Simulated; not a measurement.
# BeS: what a guessed cell relaxes into, part 3 of 3

Aim: relax a trial structure of BeS and see where it ends.

DFT PBE, scalar-relativistic, plane waves, PAW. The steps go on from the part before.

## (4) Final relaxation

The end of the coarse run is made exact in the group found at a tolerance of 0.06 Å and reduced to its primitive cell.

The input, input.yaml:

```yaml
crystal:
  lattice:
    - [5.9381984652, 0.0, 0.0]
    - [0.0, 5.9381984652, 0.0]
    - [0.0, 0.0, 3.2934744936]
  atoms:
    - { symbol: Be, position: [0.1697267217, 0.1697267217, 0.5] }
    - { symbol: Be, position: [0.8302732783, 0.8302732783, 0.0] }
    - { symbol: Be, position: [0.3302732783, 0.6697267217, 0.25] }
    - { symbol: Be, position: [0.6697267217, 0.3302732783, 0.75] }
    - { symbol: S, position: [0.8269368798, 0.1730631202, 0.25] }
    - { symbol: S, position: [0.1730631202, 0.8269368798, 0.75] }
    - { symbol: S, position: [0.6730631202, 0.6730631202, 0.5] }
    - { symbol: S, position: [0.3269368798, 0.3269368798, 0.0] }
basis:
  ecutwfc: 420
kpoints:
  mp_grid: { grid: [6, 6, 8] }
hamiltonian:
  xc: pbe
scf:
  occupations: { method: gaussian, width: 0.02 }
output:
  forces: true
  stress: true
  eigenvalues: true
relax:
  adjacent_minimum: "off"
  f_tol: 0.01
  max_steps: 80
  cell: { stress_tol: 0.05 }
```

Started as:

```
$ dft run input.yaml --threads 1 --pin off --max-ram 2560MiB --backend cpu --events-out ev --progress --plain --runs-dir out
```

The program printed:

```text
Warning: RAYON_NUM_THREADS=1 ignored (pool sized by the plan → 1); use --threads N
Engine: dft, x86_64-unknown-linux-gnu
Pseudopotentials: kind: paw
Pseudopotential: Be, paw, valence charge 2, recommended cutoff 420 eV (normal), Be.paw
Pseudopotential: S, paw, valence charge 6, recommended cutoff 420 eV (normal), S.paw
Functional definition: PBE
  parameter kappa = 0.804
  parameter beta = 0.06672455060314922
  exchange = pbe_x(kappa = kappa, mu = beta*pi^2/3)
  correlation = pbe_c(beta = beta)
Crystal: 8 atoms, lattice volume = 116.135 Å³
Basis set: ecut = 420 eV, 2291 PW (Γ), exchange–correlation on 80×80×48 points (8 copies of the dense FFT grid, shifted against one another)
Bands: 24, of which v1, the nominal top of the filled ones, is band 16 counted from 1 (15 counted from 0)
Symmetry: 8 space group operations
Space group: P43212 (ITA 96), of the structure as read, at distance tolerance 4.9e-5 Å
k-points: 50 of 288 (time reversal used)
Non-local potential: Be, projectors of the file, l = 0: 2, l = 1: 2, l = 2: 1
Non-local potential: S, projectors of the file, l = 0: 2, l = 1: 2, l = 2: 2
PAW form: soft (Blöchl's): semilocal exchange-correlation on the pseudo side does not see the compensation charge
PAW one-centre angular grid: Be, 110 points (default); XC on 64 Gauss nodes
PAW one-centre angular grid: S, 110 points (default); XC on 64 Gauss nodes
Initial density: superposition of atomic densities (neutral atoms: chi_scale 0, normalization atom), corrected by the library's trained network
Initial wavefunctions: pseudopotential atomic-orbital guess
Functional: x = pbe(κ = 0.804, μ = 0.2195149727645171), c = pbe(β = 0.06672455060314922)
SCF iter   1: F=—  HF=-3985.227050 eV  |F-HF|=—  |Δ(HF+E_count)|=         —  Δρ=1.66e-3  dr2=2.31e-3  ethr=1.77e-3  ⟨swp⟩=7.7  Hψ=7260  notcnv=0
preconditioner: auto → Resta (q_TF=auto, 2.201 Å⁻¹)  ε∞=4.4  [insulator: Δε(μ)=2.465 eV  Ē_g=10.522 eV  σ=0.020 eV  W_gap=1.00  n_scr=22 (ndim 8)  ℏωp=19.5 eV  f_vac=0.000  D(μ)=0.00/eV (n_scr^D=0)  ε∞_Penn≈4.4]
SCF iter   2: F=—  HF=-3985.226406 eV  |F-HF|=—  |Δ(HF+E_count)|=   6.44e-4  Δρ=1.07e-3  dr2=1.09e-3  ethr=7.22e-6  ⟨swp⟩=2.1  Hψ=2255  notcnv=0  defer=82
SCF iter   3: F=—  HF=-3985.226674 eV  |F-HF|=—  |Δ(HF+E_count)|=   2.68e-4  Δρ=3.24e-4  dr2=1.03e-4  ethr=3.40e-6  ⟨swp⟩=2.6  Hψ=1913  notcnv=0  defer=82
SCF iter   4: F=—  HF=-3985.226723 eV  |F-HF|=—  |Δ(HF+E_count)|=   4.89e-5  Δρ=1.11e-4  dr2=1.47e-5  ethr=3.22e-7  ⟨swp⟩=2.4  Hψ=1914  notcnv=0  defer=82
SCF iter   5: F=—  HF=-3985.226931 eV  |F-HF|=—  |Δ(HF+E_count)|=   2.09e-4  Δρ=3.08e-5  dr2=1.33e-6  ethr=4.59e-8  ⟨swp⟩=2.4  Hψ=1851  notcnv=0  defer=82
SCF iter   6: F=-3985.226931 eV  HF=-3985.226931 eV  |F-HF|=1.06e-8  |Δ(HF+E_count)|=   5.31e-8  Δρ=3.27e-6  dr2=2.14e-8  ethr=3.13e-10  ⟨swp⟩=7.7  Hψ=5909  notcnv=0
SCF 1 converged in 6 iterations: F = -3985.226931 eV  dr2 = 2.14e-8
relax step   1: F+E_penalty+E_count = -3985.22693102 eV  Δ(F+E_penalty+E_count) = +0.000e0 eV  max|allowed force component| = 2.898e-2 eV/Å  Δτ_max = 0.0000 Å  P = +0.195 GPa  Ω = 116.135 Å³  (6 SCF iters, dr2 threshold 1.00e-7 eV, accepted)
Crystal: 8 atoms, lattice volume = 116.331 Å³
Initial density: handed on by an earlier stage of this run
Initial wavefunctions: those handed on with the density
iter 1 solved again at ethr=2.17e-6 eV; its pass at ethr=3.10e-3 eV (dr2=6.95e-4 eV) is discarded
SCF iter   1: F=—  HF=-3985.227027 eV  |F-HF|=—  |Δ(HF+E_count)|=         —  Δρ=1.06e-3  dr2=7.54e-4  ethr=2.17e-6  ⟨swp⟩=3.1  Hψ=7365  notcnv=0
preconditioner: auto → Resta (q_TF=auto, 2.200 Å⁻¹)  ε∞=4.4  [insulator: Δε(μ)=2.438 eV  Ē_g=10.519 eV  σ=0.020 eV  W_gap=1.00  n_scr=22 (ndim 8)  ℏωp=19.5 eV  f_vac=0.000  D(μ)=0.00/eV (n_scr^D=0)  ε∞_Penn≈4.4]
SCF iter   2: F=—  HF=-3985.226968 eV  |F-HF|=—  |Δ(HF+E_count)|=   5.83e-5  Δρ=5.84e-4  dr2=2.31e-4  ethr=2.17e-6  ⟨swp⟩=1.0  Hψ=1200  notcnv=0
SCF iter   3: F=—  HF=-3985.226957 eV  |F-HF|=—  |Δ(HF+E_count)|=   1.18e-5  Δρ=4.82e-5  dr2=2.67e-6  ethr=7.23e-7  ⟨swp⟩=2.0  Hψ=1999  notcnv=0
SCF iter   4: F=—  HF=-3985.227185 eV  |F-HF|=—  |Δ(HF+E_count)|=   2.29e-4  Δρ=1.80e-5  dr2=3.06e-7  ethr=8.33e-9  ⟨swp⟩=2.3  Hψ=1882  notcnv=0
SCF iter   5: F=-3985.227186 eV  HF=-3985.227186 eV  |F-HF|=8.79e-9  |Δ(HF+E_count)|=   1.45e-7  Δρ=2.69e-6  dr2=1.17e-8  ethr=3.58e-10  ⟨swp⟩=4.5  Hψ=4155  notcnv=0
SCF 2 converged in 5 iterations: F = -3985.227186 eV  dr2 = 1.17e-8
relax step   2: F+E_penalty+E_count = -3985.22718559 eV  Δ(F+E_penalty+E_count) = -2.546e-4 eV  max|allowed force component| = 2.847e-2 eV/Å  Δτ_max = 0.0137 Å  P = +0.110 GPa  Ω = 116.331 Å³  energy of the carried Pulay correction = -1.406e-5 eV  (5 SCF iters, dr2 threshold 1.14e-7 eV, accepted)
Crystal: 8 atoms, lattice volume = 116.422 Å³
iter 1 solved again at ethr=5.12e-7 eV; its pass at ethr=3.10e-3 eV (dr2=1.64e-4 eV) is discarded
SCF iter   1: F=—  HF=-3985.227631 eV  |F-HF|=—  |Δ(HF+E_count)|=         —  Δρ=5.05e-4  dr2=1.77e-4  ethr=5.12e-7  ⟨swp⟩=3.0  Hψ=7077  notcnv=0
preconditioner: auto → Resta (q_TF=auto, 2.200 Å⁻¹)  ε∞=4.4  [insulator: Δε(μ)=2.454 eV  Ē_g=10.512 eV  σ=0.020 eV  W_gap=1.00  n_scr=22 (ndim 8)  ℏωp=19.5 eV  f_vac=0.000  D(μ)=0.00/eV (n_scr^D=0)  ε∞_Penn≈4.4]
SCF iter   2: F=—  HF=-3985.227616 eV  |F-HF|=—  |Δ(HF+E_count)|=   1.53e-5  Δρ=2.78e-4  dr2=5.70e-5  ethr=5.12e-7  ⟨swp⟩=1.0  Hψ=1200  notcnv=0
SCF iter   3: F=—  HF=-3985.227832 eV  |F-HF|=—  |Δ(HF+E_count)|=   2.16e-4  Δρ=2.22e-5  dr2=7.25e-7  ethr=1.78e-7  ⟨swp⟩=2.0  Hψ=2000  notcnv=0
SCF iter   4: F=—  HF=-3985.227833 eV  |F-HF|=—  |Δ(HF+E_count)|=   6.83e-7  Δρ=7.21e-6  dr2=8.38e-8  ethr=1.59e-10  ⟨swp⟩=5.3  Hψ=5202  notcnv=0
SCF iter   5: F=-3985.227833 eV  HF=-3985.227833 eV  |F-HF|=5.88e-9  |Δ(HF+E_count)|=   5.84e-8  Δρ=1.62e-6  dr2=3.51e-9  ethr=1.59e-10  ⟨swp⟩=4.0  Hψ=3793  notcnv=0
SCF 3 converged in 5 iterations: F = -3985.227833 eV  dr2 = 3.51e-9
relax step   3: F+E_penalty+E_count = -3985.22783290 eV  Δ(F+E_penalty+E_count) = -6.473e-4 eV  max|allowed force component| = 4.253e-4 eV/Å  Δτ_max = 0.0065 Å  P = +0.012 GPa  Ω = 116.422 Å³  energy of the carried Pulay correction = -2.059e-5 eV  (5 SCF iters, dr2 threshold 5.10e-8 eV, accepted)
Initial wavefunctions: pseudopotential atomic-orbital guess (no wavefunctions were taken with the density)
iter 1 solved again at ethr=1.45e-6 eV; its pass at ethr=3.10e-3 eV (dr2=4.66e-4 eV) is discarded
SCF iter   1: F=—  HF=-3985.227637 eV  |F-HF|=—  |Δ(HF+E_count)|=         —  Δρ=3.15e-6  dr2=4.84e-9  ethr=1.45e-6  ⟨swp⟩=3.2  Hψ=10197  notcnv=0
eigensolver tolerance schedule: the retry pair's looser diagonalisation over-reported the residual by 96139.71 of it (diagonalisation noise at an unbounded share of the residual, at the tolerance the schedule requests for it); recorded, not acted on — ethr = c·dr2/N_el stays at c = 1.0e-1
preconditioner: auto → Resta (q_TF=auto, 2.200 Å⁻¹)  ε∞=4.4  [insulator: Δε(μ)=2.454 eV  Ē_g=10.513 eV  σ=0.020 eV  W_gap=1.00  n_scr=22 (ndim 8)  ℏωp=19.5 eV  f_vac=0.000  D(μ)=0.00/eV (n_scr^D=0)  ε∞_Penn≈4.4]
SCF iter   2: F=—  HF=-3985.227857 eV  |F-HF|=—  |Δ(HF+E_count)|=   2.21e-4  Δρ=1.59e-6  dr2=2.28e-9  ethr=1.51e-11  ⟨swp⟩=3.3  Hψ=2860  notcnv=0
SCF iter   3: F=—  HF=-3985.227857 eV  |F-HF|=—  |Δ(HF+E_count)|=   9.41e-9  Δρ=8.56e-7  dr2=9.04e-10  ethr=7.13e-12  ⟨swp⟩=2.5  Hψ=1843  notcnv=0
SCF iter   4: F=-3985.227857 eV  HF=-3985.227857 eV  |F-HF|=1.49e-10  |Δ(HF+E_count)|=   3.22e-9  Δρ=2.32e-7  dr2=3.00e-11  ethr=1.00e-12  ⟨swp⟩=3.1  Hψ=4836  notcnv=0
SCF 4 converged in 4 iterations: F = -3985.227857 eV  dr2 = 3.00e-11
relax step   4: F+E_penalty+E_count = -3985.22785730 eV  Δ(F+E_penalty+E_count) = -2.440e-5 eV  max|allowed force component| = 4.187e-4 eV/Å  Δτ_max = 0.0000 Å  P = +0.012 GPa  Ω = 116.422 Å³  stress off target by 1.21e-2 GPa  SCF on the basis re-selected at this cell (its energy is not comparable with the rows above)  (4 SCF iters)
basis re-selected at this cell: Δ(F+E_penalty+E_count) = -2.440e-5 eV, ΔP = +0.000 GPa vs the last step (what re-selecting the basis moved, of the pressure what is left beyond the Pulay correction that the steps carried, after the strain that the cell walked since its last selection, with what the two solves' SCF thresholds leave and, on support functions, any second-order correction that the steps lacked; it is no measure of the basis error at this ecutwfc). This SCF's stress stands 1.21e-2 GPa from its target on what of the cell is left free (relax.cell.stress_tol is 5.00e-2 GPa) and its largest allowed force component is 4.19e-4 eV/Å (relax.f_tol is 1.00e-2 eV/Å): within both
SCF converged after 4 iterations
Free energy (F): -3985.227857 eV
Harris-Foulkes:  -3985.227857 eV  (|F-HF|=1.49e-10)
Internal energy: -3985.227857 eV  (E = F + TS)
E sigma→0 (E₀):  -3985.227857 eV
Fermi energy:    6.714286 eV
--- Per-component energies (eV) ---
  E_band       = 6.936536
  E_kinetic    = 508.882268
  E_local      = -485.662133  (includes V_loc(G=0)·N_el)
  E_nonlocal   = 130.787766
  E_hartree    = 155.714163
  E_xc         = -467.519389
  E_vxc        = -433.182185  (∫ρ·V_xc dr)
  E_paw        = -2639.296644  (= ΣΔE_a)
  E_vpaw       = -25.317571  (= ΣTr[D̂ρ^β])
  E_aug_tail   = 0.000005  (compensation charges beyond the density's cutoff)
  E_ewald      = -1188.133895
  E_smearing   = -0.000000  (= −TS)
  E_closure    = -0.000000  (closes the sum)
  Σ components = -3985.227857   (vs F -3985.227857, Δ=0.00e0)
--- Forces (eV/Å), atoms counted from 1 ---
  atom   1  Be     0.00040884     0.00040884    -0.00000000
  atom   2  Be    -0.00040884    -0.00040884    -0.00000000
  atom   3  Be    -0.00040884     0.00040884     0.00000000
  atom   4  Be     0.00040884    -0.00040884     0.00000000
  atom   5  S     -0.00041869     0.00041869     0.00000000
  atom   6  S      0.00041869    -0.00041869     0.00000000
  atom   7  S      0.00041869     0.00041869    -0.00000000
  atom   8  S     -0.00041869    -0.00041869    -0.00000000
  max |Σ_I F_I| component: 1.16e-16 eV/Å
--- Stress (GPa, compression-positive) ---
        0.012058       0.000000       0.000000
        0.000000       0.012058      -0.000000
        0.000000      -0.000000       0.011258
  P = ⅓ Tr σ = 0.0118 GPa (0.118 kbar)
--- Band table (eV; the first three rows and the last of 50) ---
  k-point 0: bands = ["-8.4828", "-6.8047", "-6.8047", "-6.6289", "-0.5162", "0.4699", "1.0196", "1.0196", "2.4021", "4.1510", "4.1510", "4.6286", "4.7137", "5.1694", "5.1694", "5.2878", "10.0950", "10.2234", "10.2234", "10.6099", "10.6099", "11.2675", "11.7259", "12.1802"]
  k-point 1: bands = ["-8.3511", "-6.7928", "-6.6352", "-6.5130", "-0.4239", "0.6031", "1.0122", "1.1329", "2.5282", "2.9017", "3.7178", "3.8942", "3.9019", "5.0266", "5.2333", "5.4871", "10.3853", "10.5297", "10.6769", "10.7887", "10.8404", "11.2219", "11.7113", "12.2696"]
  k-point 2: bands = ["-7.9784", "-6.6802", "-6.2974", "-6.2052", "-0.1951", "0.5999", "0.8696", "1.3030", "2.1243", "2.3962", "2.5312", "2.5961", "2.8918", "4.5744", "5.0200", "5.3942", "9.2608", "9.7528", "10.4760", "11.2748", "11.3269", "11.6412", "11.6573", "12.7241"]
  k-point 49: bands = ["-6.3806", "-6.3806", "-6.3806", "-6.3806", "-0.1920", "-0.1920", "-0.1920", "-0.1920", "2.6659", "2.6659", "2.6659", "2.6659", "4.1468", "4.1468", "4.1468", "4.1468", "9.3201", "9.3201", "9.3201", "9.3201", "10.0611", "10.0611", "10.0611", "10.0611"]
--- Relaxed structure (3 steps of the walk, 3 accepted, 1 SCFs on fresh bases) ---
  F+E_penalty+E_count = -3985.22785730 eV   max|allowed force component| = 4.187e-4 eV/Å   (the final SCF, on the basis selected at the relaxed cell)
  cell:  # Å, volume = 116.4217 Å³
    - [5.945409413179888, 0.0, 0.0]
    - [0.0, 5.945409413179888, 9.596111178643253e-34]
    - [0.0, 5.322245052910494e-34, 3.293596255651668]
  atoms:
    - { symbol: Be, position: [0.17050712823068956, 0.17050712823068956, 0.5] }
    - { symbol: Be, position: [0.8294928717693104, 0.8294928717693104, 2.192893039094931e-35] }
    - { symbol: Be, position: [0.3294928717693104, 0.6705071282306896, 0.25] }
    - { symbol: Be, position: [0.6705071282306896, 0.3294928717693104, 0.75] }
    - { symbol: S, position: [0.8277950613404613, 0.1722049386595386, 0.25] }
    - { symbol: S, position: [0.1722049386595386, 0.8277950613404613, 0.75] }
    - { symbol: S, position: [0.6722049386595386, 0.6722049386595386, 0.5] }
    - { symbol: S, position: [0.32779506134046144, 0.32779506134046144, 8.040607810014737e-35] }
```

It took 36 s on 1 thread of Intel Xeon Platinum 8488C (Sapphire Rapids), shared host; peak memory 0.46 GiB.

The steps of the relaxation:

| step | energy from step 1 (eV/cell) | largest force component (eV/Å) | pressure (GPa) | volume (Å³) |
| --- | --- | --- | --- | --- |
| 1 | 0.0000 | 0.0290 | 0.19 | 116.14 |
| 2 | -0.0003 | 0.0285 | 0.11 | 116.33 |
| 3 | -0.0009 | 0.0004 | 0.01 | 116.42 |
| 4 | -0.0009 | 0.0004 | 0.01 | 116.42 |

Step 1 is the start. Step 4 repeats the geometry before it on a plane-wave basis chosen anew for that cell, so its energy need not be comparable with the rows above.

|  | before | after | change |
| --- | --- | --- | --- |
| a (Å) | 5.938 | 5.945 | +0.1 % |
| b (Å) | 5.938 | 5.945 | +0.1 % |
| c (Å) | 3.293 | 3.294 | 0.0 % |
| volume (Å³/atom) | 14.52 | 14.55 | +0.2 % |
| shortest distance (Å) | 2.111 | 2.112 | +0.1 % |
| space group (0.01 Å) | P4_32_12 | P4_32_12 | same |

The run keeps the 8 symmetry operations of the start, so it could not have lowered the symmetry.

## (5) Outcome

The summary covers parts 1 to 3. Changes of volume or cell count from the first structure of part 1.

| quantity | value |
| --- | --- |
| symmetry at the end (tolerance 0.02 Å) | space group P4_32_12 (No. 96) |
| conventional cell | a = 5.945 Å, b = 5.945 Å, c = 3.294 Å, α = 90.00°, β = 90.00°, γ = 90.00° |
| volume | 14.55 Å³/atom |
| energy over the elements | -0.74 eV/atom |
| gap on the mesh | 2.45 eV |

The symmetry goes from space group P2_12_12_1 (No. 19) to space group P4_32_12 (No. 96), and the volume per atom grows by 39.9 % from the first guess. It lies below the elements, which doesn't yet make it stable: competing phases were not computed in this session. No finished test with a distortion of lower symmetry is shown, so the end may be a saddle point.
